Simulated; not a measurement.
**AlGeF (triplet): wB97M-V, B2PLYP over a scan of the distance Al2–Ge3, cc-pVDZ**

How well do these functionals follow the top wave-function level for AlGeF (triplet) over a scan of the distance Al2–Ge3?

Computed with an electronic-structure code, Gaussian basis. Level: cc-pVDZ, all electrons in the functionals, frozen cores in the correlation of double hybrids and RPA.

To be run: wB97M-V, B2PLYP, at 1.963 Å; 2.143 Å; 2.413 Å; 2.605 Å; 2.945 Å; 3.318 Å; 3.904 Å; 4.367 Å; 5.341 Å; 6.593 Å; 8.061 Å.

36 further runs of the same task are left out: 11 for a known fault of the program, 18 that didn't finish, 7 set aside as unsound or not needed.

**1. The geometry**

The geometry derives from a PBE0/def2-TZVP stationary point (not a proven minimum). One bond is set to the value named and the two fragments are kept rigid. No spin-orbit coupling is included. The filled d shell of Ge may be among the frozen orbitals whatever the setting's name suggests; the logs give the count.

3 atoms, charge 0, spin multiplicity 3.

Atoms are counted from 1 here; the program's logs count them from 0.

Bond lengths: F1–Al2 1.648 Å, Al2–Ge3 2.413 Å. Angles: F1–Al2–Ge3 180.0°.

No dispersion term is added; wB97M-V holds VV10 nonlocal correlation.

The geometry shown and the zero of energy belong to the point 2.413 Å. The yardstick, UCCSDT(Q), and other wave-function levels (R restricted, U unrestricted, valence and pair active spaces) come from earlier runs.

**2. wB97M-V, 1.963 Å**

File in.yaml:

```yaml
crystal:
  periodic: [false, false, false]
  atoms:
    - {symbol: F, position_ang: [0.000000, 0.000000, -1.753133]}
    - {symbol: Al, position_ang: [0.000000, 0.000000, -0.104933]}
    - {symbol: Ge, position_ang: [0.000000, 0.000000, 1.858067]}
basis:
  gaussian: {orbitals: cc-pVDZ}
magnetization: {spin_polarized: true, initial_magnetization: 2}
hamiltonian: {xc: {name: wB97M-V}}
output: {forces: true, orbitals: {seedname: orbitals}}
```

Command:

```sh
> dft run in.yaml --threads 1 --pin off --events-out ev --progress --plain --max-ram 2393MiB
```

The program printed, shortened:

```text
Functional definition: wB97M-V
  name "wB97M-V"
  cite "Mardirossian & Head-Gordon, J. Chem. Phys. 144, 214110 (2016) doi:10.1063/1.4952647"
  cite "Becke, J. Chem. Phys. 107, 8554 (1997) doi:10.1063/1.475007"
  cite "Vydrov & Van Voorhis, J. Chem. Phys. 133, 244103 (2010) doi:10.1063/1.3521275"
  # Of w^i u^j: cxij and so on, Table III.
[...]
  gx(w, u) = 1 - cx + cx01*u + cx10*w
  gss(w, u) = css00 + css04*u^4 + css10*w + css20*w^2 + css43*w^4*u^3
  gos(w, u) = cos00 + cos10*w + (cos20 + cos21*u)*w^2 + (cos60 + cos61*u)*w^6
[...]
      + integral(e_c_pw_mod_opposite_spin*gos(b97_w_opposite, b97_u_opposite)) + vv10(b, c)
638 factors; integrals over basis functions are off by at most 9.8e-4 eV
165 factors; integrals over basis functions are off by at most 9.4e-6 eV
[...]
mean field -65826.00415039 eV, -2419.0610340586 hartree, gradient 6.9e-5 eV, S^2 2.002530; 0 other end points of the search recorded, 0 dependent functions left out
[...]
reference -65826.00418781 eV, -2419.0610354339 hartree; 28, 26 occupied and 31, 33 virtual orbitals, 638 factors
Total energy: -65826.00418781 eV, -2419.0610354339 hartree
Atom 0 at     0.000000     0.000000    -1.753133 Å, force     0.000000     0.000000    -1.422523 eV/Å
Atom 1 at     0.000000     0.000000    -0.104933 Å, force    -0.000000    -0.000000    -7.997531 eV/Å
Atom 2 at     0.000000     0.000000     1.858067 Å, force    -0.000000     0.000000     9.420054 eV/Å
Dipole moment:     0.000000    -0.000000    -0.079825 e Å
```

It took 14 s on 1 thread of Intel Xeon Platinum 8488C, shared host.

From the report: ⟨S²⟩ of the determinant 2.003 (pure triplet: 2.00).

**3. wB97M-V, 2.143 Å**

File in.yaml:

```yaml
crystal:
  periodic: [false, false, false]
  atoms:
    - {symbol: F, position_ang: [0.000000, 0.000000, -1.813133]}
    - {symbol: Al, position_ang: [0.000000, 0.000000, -0.164933]}
    - {symbol: Ge, position_ang: [0.000000, 0.000000, 1.978067]}
basis:
  gaussian: {orbitals: cc-pVDZ}
magnetization: {spin_polarized: true, initial_magnetization: 2}
hamiltonian: {xc: {name: wB97M-V}}
output: {orbitals: {seedname: orbitals}}
```

Same command.

The program printed, shortened:

```text
Functional definition: wB97M-V
  name "wB97M-V"
  cite "Mardirossian & Head-Gordon, J. Chem. Phys. 144, 214110 (2016) doi:10.1063/1.4952647"
  cite "Becke, J. Chem. Phys. 107, 8554 (1997) doi:10.1063/1.475007"
  cite "Vydrov & Van Voorhis, J. Chem. Phys. 133, 244103 (2010) doi:10.1063/1.3521275"
  # Of w^i u^j: cxij and so on, Table III.
[...]
  gx(w, u) = 1 - cx + cx01*u + cx10*w
  gss(w, u) = css00 + css04*u^4 + css10*w + css20*w^2 + css43*w^4*u^3
  gos(w, u) = cos00 + cos10*w + (cos20 + cos21*u)*w^2 + (cos60 + cos61*u)*w^6
[...]
      + integral(e_c_pw_mod_opposite_spin*gos(b97_w_opposite, b97_u_opposite)) + vv10(b, c)
638 factors; integrals over basis functions are off by at most 9.4e-4 eV
165 factors; integrals over basis functions are off by at most 9.3e-6 eV
[...]
mean field -65827.15852819 eV, -2419.1034566603 hartree, gradient 6.1e-6 eV, S^2 2.002594; 0 other end points of the search recorded, 0 dependent functions left out
reference -65827.15856573 eV, -2419.1034580401 hartree; 28, 26 occupied and 31, 33 virtual orbitals, 638 factors
Total energy: -65827.15856573 eV, -2419.1034580401 hartree
```

Run time: 9.5 s. Hardware: 1 thread of Intel Xeon Platinum 8488C, shared host.

From the report: ⟨S²⟩ of the determinant 2.003 (pure triplet: 2.00).

**4. wB97M-V, 2.413 Å**

File in.yaml:

```yaml
crystal:
  periodic: [false, false, false]
  atoms:
    - {symbol: F, position_ang: [0.000000, 0.000000, -1.903100]}
    - {symbol: Al, position_ang: [0.000000, 0.000000, -0.254900]}
    - {symbol: Ge, position_ang: [0.000000, 0.000000, 2.158000]}
basis:
  gaussian: {orbitals: cc-pVDZ}
magnetization: {spin_polarized: true, initial_magnetization: 2}
hamiltonian: {xc: {name: wB97M-V}}
output: {orbitals: {seedname: orbitals}}
```

Launched as before.

The program printed, shortened:

```text
Functional definition: wB97M-V
  name "wB97M-V"
  cite "Mardirossian & Head-Gordon, J. Chem. Phys. 144, 214110 (2016) doi:10.1063/1.4952647"
  cite "Becke, J. Chem. Phys. 107, 8554 (1997) doi:10.1063/1.475007"
  cite "Vydrov & Van Voorhis, J. Chem. Phys. 133, 244103 (2010) doi:10.1063/1.3521275"
  # Of w^i u^j: cxij and so on, Table III.
[...]
  gx(w, u) = 1 - cx + cx01*u + cx10*w
  gss(w, u) = css00 + css04*u^4 + css10*w + css20*w^2 + css43*w^4*u^3
  gos(w, u) = cos00 + cos10*w + (cos20 + cos21*u)*w^2 + (cos60 + cos61*u)*w^6
[...]
      + integral(e_c_pw_mod_opposite_spin*gos(b97_w_opposite, b97_u_opposite)) + vv10(b, c)
638 factors; integrals over basis functions are off by at most 7.2e-4 eV
165 factors; integrals over basis functions are off by at most 1.1e-5 eV
[...]
mean field -65827.62693443 eV, -2419.1206702723 hartree, gradient 5.4e-5 eV, S^2 2.003096; 0 other end points of the search recorded, 0 dependent functions left out
reference -65827.62697240 eV, -2419.1206716677 hartree; 28, 26 occupied and 31, 33 virtual orbitals, 638 factors
Total energy: -65827.62697240 eV, -2419.1206716677 hartree
```

Run time: 7.5 s. Hardware: 1 thread of Intel Xeon Platinum 8488C, shared host.

From the report: ⟨S²⟩ of the determinant 2.003 (pure triplet: 2.00).

**5. wB97M-V, 2.605 Å**

File in.yaml:

```yaml
crystal:
  periodic: [false, false, false]
  atoms:
    - {symbol: F, position_ang: [0.000000, 0.000000, -1.967133]}
    - {symbol: Al, position_ang: [0.000000, 0.000000, -0.318933]}
    - {symbol: Ge, position_ang: [0.000000, 0.000000, 2.286067]}
basis:
  gaussian: {orbitals: cc-pVDZ}
magnetization: {spin_polarized: true, initial_magnetization: 2}
hamiltonian: {xc: {name: wB97M-V}}
output: {forces: true, orbitals: {seedname: orbitals}}
```

The command is unchanged.

The program printed, shortened:

```text
Functional definition: wB97M-V
  name "wB97M-V"
  cite "Mardirossian & Head-Gordon, J. Chem. Phys. 144, 214110 (2016) doi:10.1063/1.4952647"
  cite "Becke, J. Chem. Phys. 107, 8554 (1997) doi:10.1063/1.475007"
  cite "Vydrov & Van Voorhis, J. Chem. Phys. 133, 244103 (2010) doi:10.1063/1.3521275"
  # Of w^i u^j: cxij and so on, Table III.
[...]
  gx(w, u) = 1 - cx + cx01*u + cx10*w
  gss(w, u) = css00 + css04*u^4 + css10*w + css20*w^2 + css43*w^4*u^3
  gos(w, u) = cos00 + cos10*w + (cos20 + cos21*u)*w^2 + (cos60 + cos61*u)*w^6
[...]
      + integral(e_c_pw_mod_opposite_spin*gos(b97_w_opposite, b97_u_opposite)) + vv10(b, c)
640 factors; integrals over basis functions are off by at most 7.7e-4 eV
167 factors; integrals over basis functions are off by at most 1.3e-5 eV
[...]
mean field -65827.55225860 eV, -2419.1179259861 hartree, gradient 5.4e-5 eV, S^2 2.003960; 0 other end points of the search recorded, 0 dependent functions left out
[...]
reference -65827.55229704 eV, -2419.1179273988 hartree; 28, 26 occupied and 31, 33 virtual orbitals, 640 factors
Total energy: -65827.55229704 eV, -2419.1179273988 hartree
Atom 0 at     0.000000     0.000000    -1.967133 Å, force     0.000000     0.000000    -1.356191 eV/Å
Atom 1 at     0.000000     0.000000    -0.318933 Å, force    -0.000000    -0.000000     2.142392 eV/Å
Atom 2 at     0.000000     0.000000     2.286067 Å, force     0.000000     0.000000    -0.786201 eV/Å
Dipole moment:     0.000000    -0.000000    -0.035248 e Å
```

Run time: 10 s. Hardware: 1 thread of Intel Xeon Platinum 8488C, shared host.

From the report: ⟨S²⟩ of the determinant 2.004 (pure triplet: 2.00).

From 2.413 Å: +0.075 eV.

**6. wB97M-V, 2.945 Å**

File in.yaml:

```yaml
crystal:
  periodic: [false, false, false]
  atoms:
    - {symbol: F, position_ang: [0.000000, 0.000000, -2.080467]}
    - {symbol: Al, position_ang: [0.000000, 0.000000, -0.432267]}
    - {symbol: Ge, position_ang: [0.000000, 0.000000, 2.512733]}
basis:
  gaussian: {orbitals: cc-pVDZ}
magnetization: {spin_polarized: true, initial_magnetization: 2}
hamiltonian: {xc: {name: wB97M-V}}
output: {orbitals: {seedname: orbitals}}
```

Same command.

The program printed, shortened:

```text
Functional definition: wB97M-V
  name "wB97M-V"
  cite "Mardirossian & Head-Gordon, J. Chem. Phys. 144, 214110 (2016) doi:10.1063/1.4952647"
  cite "Becke, J. Chem. Phys. 107, 8554 (1997) doi:10.1063/1.475007"
  cite "Vydrov & Van Voorhis, J. Chem. Phys. 133, 244103 (2010) doi:10.1063/1.3521275"
  # Of w^i u^j: cxij and so on, Table III.
[...]
  gx(w, u) = 1 - cx + cx01*u + cx10*w
  gss(w, u) = css00 + css04*u^4 + css10*w + css20*w^2 + css43*w^4*u^3
  gos(w, u) = cos00 + cos10*w + (cos20 + cos21*u)*w^2 + (cos60 + cos61*u)*w^6
[...]
      + integral(e_c_pw_mod_opposite_spin*gos(b97_w_opposite, b97_u_opposite)) + vv10(b, c)
640 factors; integrals over basis functions are off by at most 8.3e-4 eV
167 factors; integrals over basis functions are off by at most 1.5e-5 eV
[...]
mean field -65827.21517274 eV, -2419.1055383092 hartree, gradient 4.2e-5 eV, S^2 2.005363; 1 other end points of the search recorded, 0 dependent functions left out
reference -65827.21521216 eV, -2419.1055397577 hartree; 28, 26 occupied and 31, 33 virtual orbitals, 640 factors
Total energy: -65827.21521216 eV, -2419.1055397577 hartree
```

It took 9 s on 1 thread of Intel Xeon Platinum 8488C, shared host.

From the report: ⟨S²⟩ of the determinant 2.005 (pure triplet: 2.00).

From 2.413 Å: +0.412 eV.

**7. wB97M-V, 3.318 Å**

File in.yaml:

```yaml
crystal:
  periodic: [false, false, false]
  atoms:
    - {symbol: F, position_ang: [0.000000, 0.000000, -2.204800]}
    - {symbol: Al, position_ang: [0.000000, 0.000000, -0.556600]}
    - {symbol: Ge, position_ang: [0.000000, 0.000000, 2.761400]}
basis:
  gaussian: {orbitals: cc-pVDZ}
magnetization: {spin_polarized: true, initial_magnetization: 2}
hamiltonian: {xc: {name: wB97M-V}}
output: {orbitals: {seedname: orbitals}}
```

Same command.

The program printed, shortened:

```text
Functional definition: wB97M-V
  name "wB97M-V"
  cite "Mardirossian & Head-Gordon, J. Chem. Phys. 144, 214110 (2016) doi:10.1063/1.4952647"
  cite "Becke, J. Chem. Phys. 107, 8554 (1997) doi:10.1063/1.475007"
  cite "Vydrov & Van Voorhis, J. Chem. Phys. 133, 244103 (2010) doi:10.1063/1.3521275"
  # Of w^i u^j: cxij and so on, Table III.
[...]
  gx(w, u) = 1 - cx + cx01*u + cx10*w
  gss(w, u) = css00 + css04*u^4 + css10*w + css20*w^2 + css43*w^4*u^3
  gos(w, u) = cos00 + cos10*w + (cos20 + cos21*u)*w^2 + (cos60 + cos61*u)*w^6
[...]
      + integral(e_c_pw_mod_opposite_spin*gos(b97_w_opposite, b97_u_opposite)) + vv10(b, c)
640 factors; integrals over basis functions are off by at most 8.6e-4 eV
168 factors; integrals over basis functions are off by at most 1.2e-5 eV
[...]
mean field -65826.89635329 eV, -2419.0938219106 hartree, gradient 1.8e-5 eV, S^2 2.004253; 1 other end points of the search recorded, 0 dependent functions left out
reference -65826.89639339 eV, -2419.0938233840 hartree; 28, 26 occupied and 31, 33 virtual orbitals, 640 factors
Total energy: -65826.89639339 eV, -2419.0938233840 hartree
```

Wall time 11 s (1 thread of Intel Xeon Platinum 8488C, shared host).

From the report: ⟨S²⟩ of the determinant 2.004 (pure triplet: 2.00).

From 2.413 Å: +0.731 eV.

**8. wB97M-V, 3.904 Å**

File in.yaml:

```yaml
crystal:
  periodic: [false, false, false]
  atoms:
    - {symbol: F, position_ang: [0.000000, 0.000000, -2.400133]}
    - {symbol: Al, position_ang: [0.000000, 0.000000, -0.751933]}
    - {symbol: Ge, position_ang: [0.000000, 0.000000, 3.152067]}
basis:
  gaussian: {orbitals: cc-pVDZ}
magnetization: {spin_polarized: true, initial_magnetization: 2}
hamiltonian: {xc: {name: wB97M-V}}
output: {orbitals: {seedname: orbitals}}
```

Launched as before.

The program printed, shortened:

```text
Functional definition: wB97M-V
  name "wB97M-V"
  cite "Mardirossian & Head-Gordon, J. Chem. Phys. 144, 214110 (2016) doi:10.1063/1.4952647"
  cite "Becke, J. Chem. Phys. 107, 8554 (1997) doi:10.1063/1.475007"
  cite "Vydrov & Van Voorhis, J. Chem. Phys. 133, 244103 (2010) doi:10.1063/1.3521275"
  # Of w^i u^j: cxij and so on, Table III.
[...]
  gx(w, u) = 1 - cx + cx01*u + cx10*w
  gss(w, u) = css00 + css04*u^4 + css10*w + css20*w^2 + css43*w^4*u^3
  gos(w, u) = cos00 + cos10*w + (cos20 + cos21*u)*w^2 + (cos60 + cos61*u)*w^6
[...]
      + integral(e_c_pw_mod_opposite_spin*gos(b97_w_opposite, b97_u_opposite)) + vv10(b, c)
640 factors; integrals over basis functions are off by at most 8.8e-4 eV
168 factors; integrals over basis functions are off by at most 1.3e-5 eV
[...]
mean field -65826.63594741 eV, -2419.0842521709 hartree, gradient 2.9e-6 eV, S^2 2.002611; 1 other end points of the search recorded, 0 dependent functions left out
reference -65826.63598824 eV, -2419.0842536715 hartree; 28, 26 occupied and 31, 33 virtual orbitals, 640 factors
Total energy: -65826.63598824 eV, -2419.0842536715 hartree
```

Run time: 14 s. Hardware: 1 thread of Intel Xeon Platinum 8488C, shared host.

From the report: ⟨S²⟩ of the determinant 2.003 (pure triplet: 2.00).

From 2.413 Å: +0.991 eV.

**9. wB97M-V, 4.367 Å**

File in.yaml:

```yaml
crystal:
  periodic: [false, false, false]
  atoms:
    - {symbol: F, position_ang: [0.000000, 0.000000, -2.554467]}
    - {symbol: Al, position_ang: [0.000000, 0.000000, -0.906267]}
    - {symbol: Ge, position_ang: [0.000000, 0.000000, 3.460733]}
basis:
  gaussian: {orbitals: cc-pVDZ}
magnetization: {spin_polarized: true, initial_magnetization: 2}
hamiltonian: {xc: {name: wB97M-V}}
output: {orbitals: {seedname: orbitals}}
```

The command is unchanged.

The program printed, shortened:

```text
Functional definition: wB97M-V
  name "wB97M-V"
  cite "Mardirossian & Head-Gordon, J. Chem. Phys. 144, 214110 (2016) doi:10.1063/1.4952647"
  cite "Becke, J. Chem. Phys. 107, 8554 (1997) doi:10.1063/1.475007"
  cite "Vydrov & Van Voorhis, J. Chem. Phys. 133, 244103 (2010) doi:10.1063/1.3521275"
  # Of w^i u^j: cxij and so on, Table III.
[...]
  gx(w, u) = 1 - cx + cx01*u + cx10*w
  gss(w, u) = css00 + css04*u^4 + css10*w + css20*w^2 + css43*w^4*u^3
  gos(w, u) = cos00 + cos10*w + (cos20 + cos21*u)*w^2 + (cos60 + cos61*u)*w^6
[...]
      + integral(e_c_pw_mod_opposite_spin*gos(b97_w_opposite, b97_u_opposite)) + vv10(b, c)
640 factors; integrals over basis functions are off by at most 8.8e-4 eV
168 factors; integrals over basis functions are off by at most 1.3e-5 eV
[...]
mean field -65826.54827030 eV, -2419.0810300967 hartree, gradient 5.1e-6 eV, S^2 2.002406; 2 other end points of the search recorded, 0 dependent functions left out
reference -65826.54831203 eV, -2419.0810316302 hartree; 28, 26 occupied and 31, 33 virtual orbitals, 640 factors
Total energy: -65826.54831203 eV, -2419.0810316302 hartree
```

Run time: 29 s. Hardware: 1 thread of Intel Xeon Platinum 8488C, shared host.

From the report: ⟨S²⟩ of the determinant 2.002 (pure triplet: 2.00).

From 2.413 Å: +1.079 eV.

**10. wB97M-V, 5.341 Å**

File in.yaml:

```yaml
crystal:
  periodic: [false, false, false]
  atoms:
    - {symbol: F, position_ang: [0.000000, 0.000000, -2.879133]}
    - {symbol: Al, position_ang: [0.000000, 0.000000, -1.230933]}
    - {symbol: Ge, position_ang: [0.000000, 0.000000, 4.110067]}
basis:
  gaussian: {orbitals: cc-pVDZ}
magnetization: {spin_polarized: true, initial_magnetization: 2}
hamiltonian: {xc: {name: wB97M-V}}
output: {orbitals: {seedname: orbitals}}
```

Same command.

The program printed, shortened:

```text
Functional definition: wB97M-V
  name "wB97M-V"
  cite "Mardirossian & Head-Gordon, J. Chem. Phys. 144, 214110 (2016) doi:10.1063/1.4952647"
  cite "Becke, J. Chem. Phys. 107, 8554 (1997) doi:10.1063/1.475007"
  cite "Vydrov & Van Voorhis, J. Chem. Phys. 133, 244103 (2010) doi:10.1063/1.3521275"
  # Of w^i u^j: cxij and so on, Table III.
[...]
  gx(w, u) = 1 - cx + cx01*u + cx10*w
  gss(w, u) = css00 + css04*u^4 + css10*w + css20*w^2 + css43*w^4*u^3
  gos(w, u) = cos00 + cos10*w + (cos20 + cos21*u)*w^2 + (cos60 + cos61*u)*w^6
[...]
      + integral(e_c_pw_mod_opposite_spin*gos(b97_w_opposite, b97_u_opposite)) + vv10(b, c)
640 factors; integrals over basis functions are off by at most 8.8e-4 eV
170 factors; integrals over basis functions are off by at most 2.1e-5 eV
[...]
mean field -65826.48609056 eV, -2419.0787450333 hartree, gradient 3.4e-6 eV, S^2 2.002315; 2 other end points of the search recorded, 0 dependent functions left out
reference -65826.48613406 eV, -2419.0787466317 hartree; 28, 26 occupied and 31, 33 virtual orbitals, 640 factors
Total energy: -65826.48613406 eV, -2419.0787466317 hartree
```

Wall time 66 s (1 thread of Intel Xeon Platinum 8488C, shared host).

From the report: ⟨S²⟩ of the determinant 2.002 (pure triplet: 2.00).

From 2.413 Å: +1.141 eV.

**11. wB97M-V, 6.593 Å**

File in.yaml:

```yaml
crystal:
  periodic: [false, false, false]
  atoms:
    - {symbol: F, position_ang: [0.000000, 0.000000, -3.296467]}
    - {symbol: Al, position_ang: [0.000000, 0.000000, -1.648267]}
    - {symbol: Ge, position_ang: [0.000000, 0.000000, 4.944733]}
basis:
  gaussian: {orbitals: cc-pVDZ}
magnetization: {spin_polarized: true, initial_magnetization: 2}
hamiltonian: {xc: {name: wB97M-V}}
output: {orbitals: {seedname: orbitals}}
```

The command is unchanged.

The program printed, shortened:

```text
Functional definition: wB97M-V
  name "wB97M-V"
  cite "Mardirossian & Head-Gordon, J. Chem. Phys. 144, 214110 (2016) doi:10.1063/1.4952647"
  cite "Becke, J. Chem. Phys. 107, 8554 (1997) doi:10.1063/1.475007"
  cite "Vydrov & Van Voorhis, J. Chem. Phys. 133, 244103 (2010) doi:10.1063/1.3521275"
  # Of w^i u^j: cxij and so on, Table III.
[...]
  gx(w, u) = 1 - cx + cx01*u + cx10*w
  gss(w, u) = css00 + css04*u^4 + css10*w + css20*w^2 + css43*w^4*u^3
  gos(w, u) = cos00 + cos10*w + (cos20 + cos21*u)*w^2 + (cos60 + cos61*u)*w^6
[...]
      + integral(e_c_pw_mod_opposite_spin*gos(b97_w_opposite, b97_u_opposite)) + vv10(b, c)
640 factors; integrals over basis functions are off by at most 8.8e-4 eV
170 factors; integrals over basis functions are off by at most 2.1e-5 eV
[...]
mean field -65826.47176809 eV, -2419.0782186922 hartree, gradient 4.8e-6 eV, S^2 2.002291; 1 other end points of the search recorded, 0 dependent functions left out
reference -65826.47181490 eV, -2419.0782204124 hartree; 28, 26 occupied and 31, 33 virtual orbitals, 640 factors
Total energy: -65826.47181490 eV, -2419.0782204124 hartree
```

Wall time 17 s (1 thread of Intel Xeon Platinum 8488C, shared host).

From the report: ⟨S²⟩ of the determinant 2.002 (pure triplet: 2.00).

From 2.413 Å: +1.155 eV.

**12. wB97M-V, 8.061 Å**

File in.yaml:

```yaml
crystal:
  periodic: [false, false, false]
  atoms:
    - {symbol: F, position_ang: [0.000000, 0.000000, -3.785800]}
    - {symbol: Al, position_ang: [0.000000, 0.000000, -2.137600]}
    - {symbol: Ge, position_ang: [0.000000, 0.000000, 5.923400]}
basis:
  gaussian: {orbitals: cc-pVDZ}
magnetization: {spin_polarized: true, initial_magnetization: 2}
hamiltonian: {xc: {name: wB97M-V}}
output: {forces: true, orbitals: {seedname: orbitals}}
```

The command is unchanged.

The program printed, shortened:

```text
Functional definition: wB97M-V
  name "wB97M-V"
  cite "Mardirossian & Head-Gordon, J. Chem. Phys. 144, 214110 (2016) doi:10.1063/1.4952647"
  cite "Becke, J. Chem. Phys. 107, 8554 (1997) doi:10.1063/1.475007"
  cite "Vydrov & Van Voorhis, J. Chem. Phys. 133, 244103 (2010) doi:10.1063/1.3521275"
  # Of w^i u^j: cxij and so on, Table III.
[...]
  gx(w, u) = 1 - cx + cx01*u + cx10*w
  gss(w, u) = css00 + css04*u^4 + css10*w + css20*w^2 + css43*w^4*u^3
  gos(w, u) = cos00 + cos10*w + (cos20 + cos21*u)*w^2 + (cos60 + cos61*u)*w^6
[...]
      + integral(e_c_pw_mod_opposite_spin*gos(b97_w_opposite, b97_u_opposite)) + vv10(b, c)
640 factors; integrals over basis functions are off by at most 8.8e-4 eV
170 factors; integrals over basis functions are off by at most 2.2e-5 eV
[...]
mean field -65826.46805498 eV, -2419.0780822380 hartree, gradient 1.8e-11 eV, S^2 2.002291; 1 other end points of the search recorded, 0 dependent functions left out
[...]
reference -65826.46810489 eV, -2419.0780840722 hartree; 28, 26 occupied and 31, 33 virtual orbitals, 640 factors
Total energy: -65826.46810489 eV, -2419.0780840722 hartree
Atom 0 at     0.000000     0.000000    -3.785800 Å, force     0.000000    -0.000000    -1.713414 eV/Å
Atom 1 at     0.000000     0.000000    -2.137600 Å, force     0.000000     0.000000     1.714222 eV/Å
Atom 2 at     0.000000     0.000000     5.923400 Å, force    -0.000000    -0.000000    -0.000809 eV/Å
Dipole moment:     0.000000    -0.000000     0.291092 e Å
```

Wall time 33 s (1 thread of Intel Xeon Platinum 8488C, shared host); peak memory 0.34 GiB.

From the report: ⟨S²⟩ of the determinant 2.002 (pure triplet: 2.00).

From 2.413 Å: +1.159 eV.

[end of part 1 of 2]
